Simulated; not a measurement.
# MoHO+ (septet): SPW92, PBE, r2SCAN, PBE0, B3LYP, wB97M-V, B2PLYP, RPA-PBE over vertical gaps between states, def2-TZVPP

Aim: run MoHO+ (septet) with these functionals over vertical gaps between states, and hold them against the top wave-function level at the same points.

Program: an electronic-structure code, Gaussian basis. Level of theory: def2-TZVPP, all electrons in the functionals, frozen cores in the correlation of double hybrids and RPA. These are calculated values, not measurements.

To be run: SPW92, PBE, r2SCAN, PBE0, B3LYP, wB97M-V, B2PLYP, RPA-PBE, at charge 1, septet; charge 1, quintet; charge 1, nonet (not every functional at every point).

3 further runs of the same task are left out: 2 for a known fault of the program, 1 set aside as unsound or not needed. Runs told in other sessions of the task aren't counted.

## 1. The system

The geometry is a PBE0/def2-TZVP stationary point (not a proven minimum). No spin-orbit coupling is included. Elements past krypton take def2 core potentials.

3 atoms, charge 1, spin multiplicity 7.

Atoms are counted from 1 here; the program's logs count them from 0.

Bond lengths: Mo1–O2 2.329 Å, O2–H3 0.976 Å. Angles: Mo1–O2–H3 180.0°.

No dispersion term is added; wB97M-V holds VV10 nonlocal correlation. B3LYP takes the VWN-RPA correlation.

The geometry shown and the zero of energy belong to the point charge 1, septet. The yardstick, UCCSD(T), and other wave-function levels (R restricted, U unrestricted, valence and pair active spaces) come from earlier runs.

## 2. SPW92, charge 1, septet

File in.yaml:

```yaml
crystal:
  periodic: [false, false, false]
  atoms:
    - {symbol: Mo, position_ang: [0.000000, 0.000000, 1.877700]}
    - {symbol: O, position_ang: [0.000000, 0.000000, -0.450800]}
    - {symbol: H, position_ang: [0.000000, 0.000000, -1.426900]}
basis:
  gaussian: {orbitals: def2-TZVPP}
total_charge: 1
magnetization: {spin_polarized: true, initial_magnetization: 6}
hamiltonian: {xc: {name: SPW92}}
```

Started as:

```bash
> dft run in.yaml --threads 2 --pin off --events-out ev --progress --plain --max-ram 24576MiB --backend cuda --devices 0, --max-vram 18GiB
```

What it wrote:

```text
Functional definition: SPW92
  name "SPW92"
  cite "Dirac, Proc. Camb. Phil. Soc. 26, 376 (1930) doi:10.1017/S0305004100016108"
  cite "Slater, Phys. Rev. 81, 385 (1951) doi:10.1103/PhysRev.81.385"
  cite "Perdew & Wang, Phys. Rev. B 45, 13244 (1992) doi:10.1103/PhysRevB.45.13244"
  exchange = slater_x
  correlation = pw_c
509 factors; their error is unknown
mean field evaluation 1: about -3878.1802 eV, gradient 5.4e1 eV
mean field evaluation 2: about -3816.1537 eV, gradient 1.1e2 eV
mean field evaluation 4: about -3887.7655 eV, gradient 1.3e1 eV
mean field evaluation 8: about -3888.5467 eV, gradient 1.7e-1 eV
mean field evaluation 16: about -3888.5407 eV, gradient 4.9e-5 eV
mean field evaluation 32: about -3886.6200 eV, gradient 9.2e0 eV
mean field evaluation 64: about -3886.6200 eV, gradient 9.2e0 eV
mean field -3888.54065038 eV, -142.9012331540 hartree, gradient 4.9e-5 eV, S^2 12.002092; 8 other end points of the search recorded, 0 dependent functions left out
reference -3888.54068668 eV, -142.9012344880 hartree; 14, 8 occupied and 87, 93 virtual orbitals, 509 factors
Total energy: -3888.54068668 eV, -142.9012344880 hartree
```

It took 4.2 s on 1 × H100 (card shared with other runs) with 2 threads of AMD EPYC 7R13, shared host; peak host memory 0.77 GiB.

From the report: ⟨S²⟩ of the determinant 12.002 (pure septet: 12.00).

## 3. SPW92, charge 1, quintet

in.yaml, as its differences from that of step 2:

```diff
@@ -9,3 +9,3 @@
 total_charge: 1
-magnetization: {spin_polarized: true, initial_magnetization: 6}
+magnetization: {spin_polarized: true, initial_magnetization: 4}
 hamiltonian: {xc: {name: SPW92}}
```

Launched as before.

What it wrote (excerpt; [...] marks lines left out):

```text
Functional definition: SPW92
  name "SPW92"
  cite "Dirac, Proc. Camb. Phil. Soc. 26, 376 (1930) doi:10.1017/S0305004100016108"
  cite "Slater, Phys. Rev. 81, 385 (1951) doi:10.1103/PhysRev.81.385"
  cite "Perdew & Wang, Phys. Rev. B 45, 13244 (1992) doi:10.1103/PhysRevB.45.13244"
[...]
509 factors; their error is unknown
[...]
mean field -3889.98455630 eV, -142.9542957176 hartree, gradient 1.3e-5 eV, S^2 6.328297; 12 other end points of the search recorded, 0 dependent functions left out
reference -3889.98459232 eV, -142.9542970415 hartree; 13, 9 occupied and 88, 92 virtual orbitals, 509 factors
Total energy: -3889.98459232 eV, -142.9542970415 hartree
```

Wall time 21 s (1 × H100 (card shared with other runs) with 2 threads of AMD EPYC 7R13, shared host); peak host memory 0.78 GiB.

From the report: ⟨S²⟩ of the determinant 6.328 (pure quintet: 6.00).

From charge 1, septet: -139.3 kJ/mol.

## 4. PBE, charge 1, septet

in.yaml, as its differences from that of step 3:

```diff
@@ -9,3 +9,4 @@
 total_charge: 1
-magnetization: {spin_polarized: true, initial_magnetization: 4}
-hamiltonian: {xc: {name: SPW92}}
+magnetization: {spin_polarized: true, initial_magnetization: 6}
+hamiltonian: {xc: {name: PBE}}
+output: {orbitals: {seedname: orbitals}}
```

Same command.

What it wrote:

```text
Functional definition: PBE
  name "PBE"
  cite "Perdew, Burke & Ernzerhof, Phys. Rev. Lett. 77, 3865 (1996) doi:10.1103/PhysRevLett.77.3865"
  parent pbe
  parameter kappa = 0.804
  parameter beta = 0.06672455060314922
  exchange = pbe_x(kappa = kappa, mu = beta*pi^2/3)
  correlation = pbe_c(beta = beta)
509 factors; their error is unknown
mean field evaluation 1: about -3895.9461 eV, gradient 5.5e1 eV
mean field evaluation 2: about -3859.3083 eV, gradient 9.9e1 eV
mean field evaluation 4: about -3906.1551 eV, gradient 1.0e1 eV
mean field evaluation 8: about -3906.6197 eV, gradient 1.4e-1 eV
mean field evaluation 16: about -3906.3834 eV, gradient 9.1e0 eV
mean field evaluation 32: about -3905.0408 eV, gradient 4.2e-1 eV
mean field evaluation 64: about -3904.2932 eV, gradient 1.0e1 eV
mean field -3906.61975142 eV, -143.5656278627 hartree, gradient 2.3e-5 eV, S^2 12.002795; 7 other end points of the search recorded, 0 dependent functions left out
reference -3906.61979704 eV, -143.5656295393 hartree; 14, 8 occupied and 87, 93 virtual orbitals, 509 factors
Total energy: -3906.61979704 eV, -143.5656295393 hartree
```

Run time: 4.6 s. Hardware: 1 × H100 (card shared with other runs) with 2 threads of AMD EPYC 7R13, shared host; peak host memory 0.78 GiB.

From the report: ⟨S²⟩ of the determinant 12.003 (pure septet: 12.00).

## 5. PBE, charge 1, quintet

in.yaml, as its differences from that of step 4:

```diff
@@ -9,3 +9,3 @@
 total_charge: 1
-magnetization: {spin_polarized: true, initial_magnetization: 6}
+magnetization: {spin_polarized: true, initial_magnetization: 4}
 hamiltonian: {xc: {name: PBE}}
```

The command is unchanged.

What it wrote (excerpt; [...] marks lines left out):

```text
Functional definition: PBE
  name "PBE"
  cite "Perdew, Burke & Ernzerhof, Phys. Rev. Lett. 77, 3865 (1996) doi:10.1103/PhysRevLett.77.3865"
  parent pbe
[...]
509 factors; their error is unknown
[...]
mean field -3907.80624556 eV, -143.6092307183 hartree, gradient 1.7e-5 eV, S^2 6.409726; 12 other end points of the search recorded, 0 dependent functions left out
reference -3907.80628787 eV, -143.6092322729 hartree; 13, 9 occupied and 88, 92 virtual orbitals, 509 factors
Total energy: -3907.80628787 eV, -143.6092322729 hartree
```

It took 5.5 s on 1 × H100 (card shared with other runs) with 2 threads of AMD EPYC 7R13, shared host; peak host memory 0.79 GiB.

From the report: ⟨S²⟩ of the determinant 6.410 (pure quintet: 6.00).

From charge 1, septet: -114.5 kJ/mol.

## 6. PBE, charge 1, nonet

in.yaml, as its differences from that of step 5:

```diff
@@ -9,3 +9,3 @@
 total_charge: 1
-magnetization: {spin_polarized: true, initial_magnetization: 4}
+magnetization: {spin_polarized: true, initial_magnetization: 8}
 hamiltonian: {xc: {name: PBE}}
```

Same command.

What it wrote:

```text
Functional definition: PBE
  name "PBE"
  cite "Perdew, Burke & Ernzerhof, Phys. Rev. Lett. 77, 3865 (1996) doi:10.1103/PhysRevLett.77.3865"
  parent pbe
  parameter kappa = 0.804
  parameter beta = 0.06672455060314922
  exchange = pbe_x(kappa = kappa, mu = beta*pi^2/3)
  correlation = pbe_c(beta = beta)
509 factors; their error is unknown
mean field evaluation 1: about -3893.2383 eV, gradient 3.7e1 eV
mean field evaluation 2: about -3873.0153 eV, gradient 6.4e1 eV
mean field evaluation 4: about -3899.3382 eV, gradient 4.7e0 eV
mean field evaluation 8: about -3899.4235 eV, gradient 1.7e-1 eV
mean field evaluation 16: about -3899.4236 eV, gradient 3.2e-5 eV
mean field -3899.42360582 eV, -143.3011743895 hartree, gradient 3.2e-5 eV, S^2 20.002385; 0 other end points of the search recorded, 0 dependent functions left out
reference -3899.42365480 eV, -143.3011761898 hartree; 15, 7 occupied and 86, 94 virtual orbitals, 509 factors
Total energy: -3899.42365480 eV, -143.3011761898 hartree
```

It took 3 s on 1 × H100 (card shared with other runs) with 2 threads of AMD EPYC 7R13, shared host; peak host memory 0.77 GiB.

From the report: ⟨S²⟩ of the determinant 20.002 (pure nonet: 20.00).

From charge 1, septet: +694.3 kJ/mol.

## 7. r2SCAN, charge 1, septet

in.yaml, as its differences from that of step 6:

```diff
@@ -9,4 +9,4 @@
 total_charge: 1
-magnetization: {spin_polarized: true, initial_magnetization: 8}
-hamiltonian: {xc: {name: PBE}}
-output: {orbitals: {seedname: orbitals}}
+magnetization: {spin_polarized: true, initial_magnetization: 6}
+hamiltonian: {xc: {name: r2SCAN}}
+output: {forces: true}
```

The command is unchanged.

What it wrote (excerpt; [...] marks lines left out):

```text
Functional definition: r2SCAN
  name "r2SCAN"
  cite "Furness, Kaplan, Ning, Perdew & Sun, J. Phys. Chem. Lett. 11, 8208 (2020) doi:10.1021/acs.jpclett.0c02405"
  cite "Furness, Kaplan, Ning, Perdew & Sun, J. Phys. Chem. Lett. 11, 9248 (2020) doi:10.1021/acs.jpclett.0c03077"
  parent r2scan
[...]
509 factors; their error is unknown
[...]
mean field -3908.70742957 eV, -143.6423486195 hartree, gradient 3.8e-5 eV, S^2 12.005158; 2 other end points of the search recorded, 0 dependent functions left out
[...]
reference -3908.70744326 eV, -143.6423491228 hartree; 14, 8 occupied and 87, 93 virtual orbitals, 509 factors
Total energy: -3908.70744326 eV, -143.6423491228 hartree
Atom 0 at     0.000000     0.000000     1.877700 Å, force     0.000000    -0.000000    -0.237426 eV/Å
Atom 1 at     0.000000     0.000000    -0.450800 Å, force     0.000000     0.000000     0.227978 eV/Å
Atom 2 at     0.000000     0.000000    -1.426900 Å, force    -0.000000    -0.000000     0.009447 eV/Å
Dipole moment:     0.000000     0.000000    -0.277731 e Å
```

Run time: 3.6 s. Hardware: 1 × H100 (card shared with other runs) with 2 threads of AMD EPYC 7R13, shared host; peak host memory 0.81 GiB.

From the report: ⟨S²⟩ of the determinant 12.005 (pure septet: 12.00).

## 8. r2SCAN, charge 1, quintet

in.yaml, as its differences from that of step 7:

```diff
@@ -9,4 +9,3 @@
 total_charge: 1
-magnetization: {spin_polarized: true, initial_magnetization: 6}
+magnetization: {spin_polarized: true, initial_magnetization: 4}
 hamiltonian: {xc: {name: r2SCAN}}
-output: {forces: true}
```

Launched as before.

What it wrote (excerpt; [...] marks lines left out):

```text
Functional definition: r2SCAN
  name "r2SCAN"
  cite "Furness, Kaplan, Ning, Perdew & Sun, J. Phys. Chem. Lett. 11, 8208 (2020) doi:10.1021/acs.jpclett.0c02405"
  cite "Furness, Kaplan, Ning, Perdew & Sun, J. Phys. Chem. Lett. 11, 9248 (2020) doi:10.1021/acs.jpclett.0c03077"
  parent r2scan
[...]
509 factors; their error is unknown
[...]
mean field -3909.53555853 eV, -143.6727817977 hartree, gradient 1.7e-5 eV, S^2 6.560621; 18 other end points of the search recorded, 0 dependent functions left out
reference -3909.53557099 eV, -143.6727822555 hartree; 13, 9 occupied and 88, 92 virtual orbitals, 509 factors
Total energy: -3909.53557099 eV, -143.6727822555 hartree
```

It took 9 s on 1 × H100 (card shared with other runs) with 2 threads of AMD EPYC 7R13, shared host; peak host memory 0.82 GiB.

From the report: ⟨S²⟩ of the determinant 6.561 (pure quintet: 6.00). The determinant of r2SCAN (⟨S²⟩ 6.56) is far from a pure spin state, so its energy mixes those of several spin states; that is harmless only where they are near-degenerate.

From charge 1, septet: -79.9 kJ/mol.

## 9. r2SCAN, charge 1, nonet

in.yaml, as its differences from that of step 8:

```diff
@@ -9,3 +9,3 @@
 total_charge: 1
-magnetization: {spin_polarized: true, initial_magnetization: 4}
+magnetization: {spin_polarized: true, initial_magnetization: 8}
 hamiltonian: {xc: {name: r2SCAN}}
```

The command is unchanged.

What it wrote:

```text
Functional definition: r2SCAN
  name "r2SCAN"
  cite "Furness, Kaplan, Ning, Perdew & Sun, J. Phys. Chem. Lett. 11, 8208 (2020) doi:10.1021/acs.jpclett.0c02405"
  cite "Furness, Kaplan, Ning, Perdew & Sun, J. Phys. Chem. Lett. 11, 9248 (2020) doi:10.1021/acs.jpclett.0c03077"
  parent r2scan
  parameter k0 = 0.174
  parameter k1 = 0.065
  parameter a1 = 4.9479
  exchange = r2scan_x(k0 = k0, k1 = k1, a1 = a1)
  correlation = r2scan_c
509 factors; their error is unknown
mean field evaluation 1: about -3896.1795 eV, gradient 3.5e1 eV
mean field evaluation 2: about -3884.2074 eV, gradient 5.3e1 eV
mean field evaluation 4: about -3901.4643 eV, gradient 3.7e0 eV
mean field evaluation 8: about -3901.5369 eV, gradient 1.9e-1 eV
mean field evaluation 16: about -3901.5370 eV, gradient 4.9e-5 eV
mean field -3901.53696752 eV, -143.3788389995 hartree, gradient 4.9e-5 eV, S^2 20.005091; 0 other end points of the search recorded, 0 dependent functions left out
reference -3901.53698791 eV, -143.3788397490 hartree; 15, 7 occupied and 86, 94 virtual orbitals, 509 factors
Total energy: -3901.53698791 eV, -143.3788397490 hartree
```

Wall time 3.4 s (1 × H100 (card shared with other runs) with 2 threads of AMD EPYC 7R13, shared host); peak host memory 0.8 GiB.

From the report: ⟨S²⟩ of the determinant 20.005 (pure nonet: 20.00).

From charge 1, septet: +691.8 kJ/mol.

## 10. PBE0, charge 1, septet

in.yaml, as its differences from that of step 9:

```diff
@@ -9,3 +9,4 @@
 total_charge: 1
-magnetization: {spin_polarized: true, initial_magnetization: 8}
-hamiltonian: {xc: {name: r2SCAN}}
+magnetization: {spin_polarized: true, initial_magnetization: 6}
+hamiltonian: {xc: {name: PBE0}}
+output: {forces: true, orbitals: {seedname: orbitals}}
```

Launched as before.

What it wrote (excerpt; [...] marks lines left out):

```text
Functional definition: PBE0
  name "PBE0"
  cite "Adamo & Barone, J. Chem. Phys. 110, 6158 (1999) doi:10.1063/1.478522"
  cite "Perdew, Burke & Ernzerhof, Phys. Rev. Lett. 77, 3865 (1996) doi:10.1103/PhysRevLett.77.3865"
  parent pbe
[...]
579 factors; their error is unknown
[...]
mean field -3906.36053239 eV, -143.5561017391 hartree, gradient 5.4e-5 eV, S^2 12.003543; 4 other end points of the search recorded, 0 dependent functions left out
[...]
reference -3906.36056379 eV, -143.5561028930 hartree; 14, 8 occupied and 87, 93 virtual orbitals, 579 factors
Total energy: -3906.36056379 eV, -143.5561028930 hartree
Atom 0 at     0.000000     0.000000     1.877700 Å, force    -0.000000    -0.000000    -0.020866 eV/Å
Atom 1 at     0.000000     0.000000    -0.450800 Å, force    -0.000000     0.000000    -0.065272 eV/Å
Atom 2 at     0.000000     0.000000    -1.426900 Å, force     0.000000    -0.000000     0.086139 eV/Å
Dipole moment:     0.000000     0.000000    -0.266872 e Å
```

Run time: 3.4 s. Hardware: 1 × H100 (card shared with other runs) with 2 threads of AMD EPYC 7R13, shared host; peak host memory 0.8 GiB.

From the report: ⟨S²⟩ of the determinant 12.004 (pure septet: 12.00).

The fields below are evaluated on a grid from the run's orbitals.

Frontier orbitals at PBE0/def2-TZVPP (alpha spin), with the share of their density that lies nearest to each atom:

| orbital | energy (eV) | lies on |
| --- | --- | --- |
| HOMO-1 | -11.93 | Mo1 96 % |
| HOMO | -11.63 | Mo1 98 % |
| LUMO | -8.15 | Mo1 91 % |

ELF in a plane through or near 3 of the atoms.

Ten even steps from ' ' (0.00) to '@' (0.99):
```
                                                        
                                                        
                                                        
                    ....::..        ......              
                    ..::----        ........            
                  ..--++****::    ..::::::..            
              ..::--++##%%%%==    ..--====--..          
            ..--++**##%%@@@@##..  --**####++..          
            --**%%@@%%%%##%%%%::..==##**####::          
            ==%%@@@@@@##..--%%--..++++  ==##--          
            ==%%@@@@@@**--::%%--..++++  --##--          
            --**%%@@%%%%%%%%%%::..==##**####::          
            ..--++**##%%@@@@##..  --**####++..          
              ..::--++##%%%%==    ..--====--..          
                  ..--++****::    ..::::::..            
                    ..::--::        ........            
                    ....::..        ......              
                                                        
                                                        
                                                        
```
The map spans 9.0 Å across and 5.2 Å up, centred on the molecule. Atoms in the plane (x, y in Å): Mo1 (1.9, 0.0), O2 (-0.5, 0.0), H3 (-1.4, 0.0).

On the surface of density 0.002 e/bohr³ the electrostatic potential runs from 4.63 V near O2 to 8.70 V near Mo1.

The spin density lies nearest to Mo1 82 %; O2 17 %.

## 11. PBE0, charge 1, quintet

in.yaml, as its differences from that of step 10:

```diff
@@ -9,4 +9,4 @@
 total_charge: 1
-magnetization: {spin_polarized: true, initial_magnetization: 6}
+magnetization: {spin_polarized: true, initial_magnetization: 4}
 hamiltonian: {xc: {name: PBE0}}
-output: {forces: true, orbitals: {seedname: orbitals}}
+output: {orbitals: {seedname: orbitals}}
```

Same command.

What it wrote (excerpt; [...] marks lines left out):

```text
Functional definition: PBE0
  name "PBE0"
  cite "Adamo & Barone, J. Chem. Phys. 110, 6158 (1999) doi:10.1063/1.478522"
  cite "Perdew, Burke & Ernzerhof, Phys. Rev. Lett. 77, 3865 (1996) doi:10.1103/PhysRevLett.77.3865"
  parent pbe
[...]
579 factors; their error is unknown
[...]
mean field -3907.04393960 eV, -143.5812164907 hartree, gradient 3.4e-5 eV, S^2 6.617669; 13 other end points of the search recorded, 0 dependent functions left out
reference -3907.04396774 eV, -143.5812175251 hartree; 13, 9 occupied and 88, 92 virtual orbitals, 579 factors
Total energy: -3907.04396774 eV, -143.5812175251 hartree
```

Wall time 6.5 s (1 × H100 (card shared with other runs) with 2 threads of AMD EPYC 7R13, shared host); peak host memory 0.81 GiB.

From the report: ⟨S²⟩ of the determinant 6.618 (pure quintet: 6.00). The determinant of PBE0 (⟨S²⟩ 6.62) is far from a pure spin state, so its energy mixes those of several spin states; that is harmless only where they are near-degenerate.

From charge 1, septet: -65.9 kJ/mol.

## 12. PBE0, charge 1, nonet

in.yaml, as its differences from that of step 11:

```diff
@@ -9,3 +9,3 @@
 total_charge: 1
-magnetization: {spin_polarized: true, initial_magnetization: 4}
+magnetization: {spin_polarized: true, initial_magnetization: 8}
 hamiltonian: {xc: {name: PBE0}}
```

Launched as before.

What it wrote:

```text
Functional definition: PBE0
  name "PBE0"
  cite "Adamo & Barone, J. Chem. Phys. 110, 6158 (1999) doi:10.1063/1.478522"
  cite "Perdew, Burke & Ernzerhof, Phys. Rev. Lett. 77, 3865 (1996) doi:10.1103/PhysRevLett.77.3865"
  parent pbe
  parameter a = 0.25
  parameter kappa = 0.804
  parameter beta = 0.06672455060314922
  exchange = (1 - a)*pbe_x(kappa = kappa, mu = beta*pi^2/3) + a*exact_x
  correlation = pbe_c(beta = beta)
579 factors; their error is unknown
mean field evaluation 1: about -3894.5210 eV, gradient 3.2e1 eV
mean field evaluation 2: about -3888.5531 eV, gradient 4.2e1 eV
mean field evaluation 4: about -3898.9265 eV, gradient 2.4e0 eV
mean field evaluation 8: about -3899.0483 eV, gradient 2.6e-1 eV
mean field evaluation 16: about -3899.0484 eV, gradient 7.9e-5 eV
mean field -3899.04841393 eV, -143.2873863418 hartree, gradient 7.9e-5 eV, S^2 20.003602; 0 other end points of the search recorded, 0 dependent functions left out
reference -3899.04845046 eV, -143.2873876846 hartree; 15, 7 occupied and 86, 94 virtual orbitals, 579 factors
Total energy: -3899.04845046 eV, -143.2873876846 hartree
```

Wall time 3.6 s (1 × H100 (card shared with other runs) with 2 threads of AMD EPYC 7R13, shared host); peak host memory 0.8 GiB.

From the report: ⟨S²⟩ of the determinant 20.004 (pure nonet: 20.00).

From charge 1, septet: +705.5 kJ/mol.

## 13. B3LYP, charge 1, septet

in.yaml, as its differences from that of step 12:

```diff
@@ -9,4 +9,3 @@
 total_charge: 1
-magnetization: {spin_polarized: true, initial_magnetization: 8}
-hamiltonian: {xc: {name: PBE0}}
-output: {orbitals: {seedname: orbitals}}
+magnetization: {spin_polarized: true, initial_magnetization: 6}
+hamiltonian: {xc: {name: B3LYP}}
```

Same command.

What it wrote (excerpt; [...] marks lines left out):

```text
Functional definition: B3LYP
  name "B3LYP"
  cite "Stephens, Devlin, Chabalowski & Frisch, J. Phys. Chem. 98, 11623 (1994) doi:10.1021/j100096a001"
  cite "Becke, Phys. Rev. A 38, 3098 (1988) doi:10.1103/PhysRevA.38.3098"
  cite "Lee, Yang & Parr, Phys. Rev. B 37, 785 (1988) doi:10.1103/PhysRevB.37.785"
  cite "Vosko, Wilk & Nusair, Can. J. Phys. 58, 1200 (1980) doi:10.1139/p80-159"
[...]
572 factors; their error is unknown
[...]
mean field -3909.10490929 eV, -143.6569557298 hartree, gradient 2.2e-5 eV, S^2 12.002833; 4 other end points of the search recorded, 0 dependent functions left out
reference -3909.10511074 eV, -143.6569631331 hartree; 14, 8 occupied and 87, 93 virtual orbitals, 572 factors
Total energy: -3909.10511074 eV, -143.6569631331 hartree
```

It took 4.5 s on 1 × H100 (card shared with other runs) with 2 threads of AMD EPYC 7R13, shared host; peak host memory 0.8 GiB.

From the report: ⟨S²⟩ of the determinant 12.003 (pure septet: 12.00).

(Continued in part 2 of 2.)
